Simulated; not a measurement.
**Te2Ru: a trial structure relaxed**

Aim: relax Te2Ru from this start, structure reported for this formula (Pa-3, No. 205), and see where it ends.

Method: DFT PBE, scalar-relativistic, plane waves, PAW.

## (1) The system as given

It takes space group Pa-3 (No. 205, cubic). Conventional cell: a = 6.360 Å, b = 6.360 Å, c = 6.360 Å, α = 90.00°, β = 90.00°, γ = 90.00°. Around Te (site symmetry 3) lie 1 Te at 2.56 Å and 3 Ru at 2.66 Å. Around Ru (site symmetry -3) lie 6 Te at 2.66 Å.

As a file:

```
Te Ru
1.0
     6.36000    0.00000    0.00000
     0.00000    6.36000    0.00000
     0.00000    0.00000    6.36000
Te Ru
8 4
Cartesian
  2.4422 2.4422 2.4422
  0.7378 3.9178 5.6222
  5.6222 0.7378 3.9178
  3.9178 5.6222 0.7378
  3.9178 3.9178 3.9178
  5.6222 2.4422 0.7378
  0.7378 5.6222 2.4422
  2.4422 0.7378 5.6222
  0.0000 0.0000 0.0000
  3.1800 0.0000 3.1800
  3.1800 3.1800 0.0000
  0.0000 3.1800 3.1800
```

## (2) Probe: one point at the start

input.yaml reads:

```yaml
crystal:
  lattice:
    - [6.36, 0.0, 0.0]
    - [0.0, 6.36, 0.0]
    - [0.0, 0.0, 6.36]
  atoms:
    - { symbol: Te, position: [0.384, 0.384, 0.384] }
    - { symbol: Te, position: [0.116, 0.616, 0.884] }
    - { symbol: Te, position: [0.884, 0.116, 0.616] }
    - { symbol: Te, position: [0.616, 0.884, 0.116] }
    - { symbol: Te, position: [0.616, 0.616, 0.616] }
    - { symbol: Te, position: [0.884, 0.384, 0.116] }
    - { symbol: Te, position: [0.116, 0.884, 0.384] }
    - { symbol: Te, position: [0.384, 0.116, 0.884] }
    - { symbol: Ru, position: [0.0, 0.0, 0.0] }
    - { symbol: Ru, position: [0.5, 0.0, 0.5] }
    - { symbol: Ru, position: [0.5, 0.5, 0.0] }
    - { symbol: Ru, position: [0.0, 0.5, 0.5] }
basis:
  ecutwfc: 420
kpoints:
  mp_grid: { grid: [4, 4, 4] }
hamiltonian:
  xc: pbe
scf:
  occupations: { method: gaussian, width: 0.1 }
  lower_state_search: "off"
output:
  forces: true
  stress: true
  eigenvalues: true
```

Launch:

```sh
dft run input.yaml --threads 1 --pin off --max-ram 2560MiB --backend cpu --events-out ev --progress --plain --runs-dir out
```

Log:

```text
[... 32 lines left out ...]
SCF 1 converged in 6 iterations: F = -79356.479423 eV  dr2 = 2.49e-8
SCF converged after 6 iterations
Free energy (F): -79356.479423 eV
Harris-Foulkes:  -79356.479423 eV  (|F-HF|=5.97e-9)
Internal energy: -79356.479423 eV  (E = F + TS)
E sigma→0 (E₀):  -79356.479423 eV
Fermi energy:    15.191490 eV
--- Per-component energies (eV) ---
  E_band       = -2040.250134
  E_kinetic    = 3534.022159
  E_local      = -14329.538872  (includes V_loc(G=0)·N_el)
  E_nonlocal   = -1097.728979
  E_hartree    = 7801.081745
  E_xc         = -1767.494774
  E_vxc        = -1805.735300  (∫ρ·V_xc dr)
  E_paw        = -51153.988366  (= ΣΔE_a)
  E_vpaw       = -3943.424444  (= ΣTr[D̂ρ^β])
  E_aug_tail   = -0.002089  (compensation charges beyond the density's cutoff)
  E_ewald      = -22342.830245
  E_smearing   = -0.000000  (= −TS)
  E_closure    = 0.000000  (closes the sum)
  Σ components = -79356.479423   (vs F -79356.479423, Δ=0.00e0)
--- Forces (eV/Å), atoms counted from 1 ---
  atom   1  Te    -1.75100994    -1.75100994    -1.75100994
  atom   2  Te     1.75100994     1.75100994    -1.75100994
  atom   3  Te    -1.75100994     1.75100994     1.75100994
  atom   4  Te     1.75100994    -1.75100994     1.75100994
  atom   5  Te     1.75100994     1.75100994     1.75100994
  atom   6  Te    -1.75100994    -1.75100994     1.75100994
  atom   7  Te     1.75100994    -1.75100994    -1.75100994
  atom   8  Te    -1.75100994     1.75100994    -1.75100994
  atom   9  Ru     0.00000000    -0.00000000    -0.00000000
  atom  10  Ru     0.00000000    -0.00000000     0.00000000
  atom  11  Ru     0.00000000    -0.00000000    -0.00000000
  atom  12  Ru     0.00000000    -0.00000000     0.00000000
  max |Σ_I F_I| component: 1.33e-15 eV/Å
--- Stress (GPa, compression-positive) ---
        8.979641      -0.000000       0.000000
       -0.000000       8.979641       0.000000
        0.000000       0.000000       8.979641
  P = ⅓ Tr σ = 8.9796 GPa (89.796 kbar)
--- Band table (eV; the first three rows and the last of 11) ---
  k-point 0: bands = ["-56.7868", "-56.7867", "-56.7867", "-56.7867", "-26.9121", "-26.9121", "-26.9121", "-26.9120", "-26.9120", "-26.9117", "-26.9117", "-26.9117", "-26.7270", "-26.7270", "-26.7270", "-26.7259", "-22.4656", "-22.4656", "-22.4656", "-22.4606", "-22.2927", "-22.2927", "-22.2927", "-22.2863", "-22.2863", "-22.2842", "-22.2842", "-22.2842", "-22.1959", "-22.1959", "-22.1948", "-22.1948", "-22.1948", "-22.1919", "-22.1919", "-22.1919", "-22.1639", "-22.1569", "-22.1569", "-22.1569", "-22.1149", "-22.1149", "-22.1149", "-22.1098", "-22.1098", "-22.1098", "-22.1065", "-22.1065", "-22.0935", "-22.0935", "-22.0935", "-22.0930", "-22.0930", "-22.0917", "-22.0917", "-22.0917", "0.5794", "2.1396", "2.1396", "2.1396", "4.4699", "4.4699", "4.4699", "5.6246", "9.2115", "9.2115", "9.2115", "10.2517", "10.2517", "10.2517", "10.6881", "10.6881", "10.6881", "10.9980", "10.9980", "11.1944", "11.4373", "11.4373", "11.4373", "11.5195", "11.5195", "13.2051", "13.2051", "13.2051", "13.4595", "13.4595", "13.4595", "13.8678", "13.8678", "14.0005", "14.0005", "14.0005", "14.2273", "14.2306", "14.2306", "14.2306", "15.6812", "16.4286", "16.4286", "16.4286", "18.4531", "18.4531", "18.4531", "18.7160", "18.7160", "18.7160", "19.6368", "19.6368", "20.9256", "20.9256", "20.9256"]
  k-point 1: bands = ["-56.7868", "-56.7867", "-56.7867", "-56.7867", "-26.9121", "-26.9121", "-26.9120", "-26.9120", "-26.9119", "-26.9118", "-26.9118", "-26.9118", "-26.7270", "-26.7270", "-26.7269", "-26.7261", "-22.4649", "-22.4649", "-22.4642", "-22.4606", "-22.2925", "-22.2922", "-22.2920", "-22.2877", "-22.2863", "-22.2857", "-22.2852", "-22.2849", "-22.1955", "-22.1946", "-22.1944", "-22.1944", "-22.1938", "-22.1921", "-22.1919", "-22.1917", "-22.1638", "-22.1586", "-22.1578", "-22.1577", "-22.1136", "-22.1129", "-22.1125", "-22.1100", "-22.1092", "-22.1077", "-22.1073", "-22.1049", "-22.0956", "-22.0954", "-22.0944", "-22.0943", "-22.0931", "-22.0928", "-22.0926", "-22.0919", "0.7646", "1.8543", "2.1927", "2.1957", "4.4894", "4.4950", "4.5306", "5.3012", "9.1284", "9.1517", "9.1742", "9.7176", "9.8768", "10.1699", "10.6117", "10.7806", "10.9516", "11.0232", "11.0322", "11.3044", "11.5160", "11.6444", "11.6531", "12.0323", "12.3660", "12.5928", "12.6000", "13.4962", "13.6135", "13.7297", "13.8883", "13.9462", "13.9510", "13.9755", "14.0293", "14.0527", "14.2098", "14.2833", "14.4238", "14.4727", "16.0665", "16.3269", "16.4609", "16.6641", "17.8413", "17.9909", "18.0093", "18.2975", "18.5717", "18.6485", "18.8146", "19.4224", "20.5884", "21.0122", "21.2696"]
  k-point 2: bands = ["-56.7867", "-56.7867", "-56.7867", "-56.7867", "-26.9121", "-26.9121", "-26.9120", "-26.9120", "-26.9119", "-26.9119", "-26.9118", "-26.9118", "-26.7271", "-26.7271", "-26.7265", "-26.7265", "-22.4642", "-22.4642", "-22.4617", "-22.4617", "-22.2915", "-22.2915", "-22.2904", "-22.2904", "-22.2870", "-22.2870", "-22.2860", "-22.2860", "-22.1949", "-22.1949", "-22.1934", "-22.1934", "-22.1924", "-22.1924", "-22.1917", "-22.1917", "-22.1620", "-22.1620", "-22.1586", "-22.1586", "-22.1109", "-22.1109", "-22.1107", "-22.1107", "-22.1081", "-22.1081", "-22.1030", "-22.1030", "-22.0987", "-22.0987", "-22.0972", "-22.0972", "-22.0931", "-22.0931", "-22.0924", "-22.0924", "1.2613", "1.2613", "2.2522", "2.2522", "4.5189", "4.5189", "4.7925", "4.7925", "8.9751", "8.9751", "9.2319", "9.2319", "9.8742", "9.8742", "10.8487", "10.8487", "10.9657", "10.9657", "11.5366", "11.5366", "11.8314", "11.8314", "11.9916", "11.9916", "12.4368", "12.4368", "12.9952", "12.9952", "13.6249", "13.6249", "13.9350", "13.9350", "13.9652", "13.9652", "14.2459", "14.2459", "14.4741", "14.4741", "14.5772", "14.5772", "16.5436", "16.5436", "16.6931", "16.6931", "17.4877", "17.4877", "17.9663", "17.9663", "18.0607", "18.0607", "18.9447", "18.9447", "20.1619", "20.1619", "20.5401"]
  k-point 10: bands = ["-56.7867", "-56.7867", "-56.7867", "-56.7867", "-26.9120", "-26.9120", "-26.9120", "-26.9120", "-26.9119", "-26.9119", "-26.9119", "-26.9119", "-26.7268", "-26.7268", "-26.7268", "-26.7268", "-22.4599", "-22.4599", "-22.4599", "-22.4599", "-22.2943", "-22.2943", "-22.2943", "-22.2943", "-22.2859", "-22.2859", "-22.2859", "-22.2859", "-22.1929", "-22.1929", "-22.1929", "-22.1929", "-22.1902", "-22.1902", "-22.1902", "-22.1902", "-22.1635", "-22.1635", "-22.1635", "-22.1635", "-22.1031", "-22.1031", "-22.1031", "-22.1031", "-22.1029", "-22.1029", "-22.1029", "-22.1029", "-22.1019", "-22.1019", "-22.1019", "-22.1019", "-22.0994", "-22.0994", "-22.0994", "-22.0994", "1.9708", "1.9708", "1.9708", "1.9708", "4.0743", "4.0743", "4.0743", "4.0743", "9.3151", "9.3151", "9.3151", "9.3151", "10.6656", "10.6656", "10.6656", "10.6656", "10.7643", "10.7643", "10.7643", "10.7643", "13.3665", "13.3665", "13.3665", "13.3665", "13.3897", "13.3897", "13.3897", "13.3897", "13.4395", "13.4395", "13.4395", "13.4395", "13.6937", "13.6937", "13.6937", "13.6937", "13.9804", "13.9804", "13.9804", "13.9804", "16.2060", "16.2060", "16.2060", "16.2060", "17.5735", "17.5735", "17.5735", "17.5735", "18.4942", "18.4942", "18.4942", "18.4942", "21.0805", "21.0805", "21.0805"]
```

Run time: 18 s. Hardware: 1 thread of Arm Neoverse V2, shared host; peak memory 0.62 GiB.

From the probe: pressure 9.0 GPa, largest force 3.03 eV/Å, gap on this mesh 1.00 eV. Stress or forces are large, so a loose relaxation on a coarse mesh comes first.

[end of part 1 of 3]
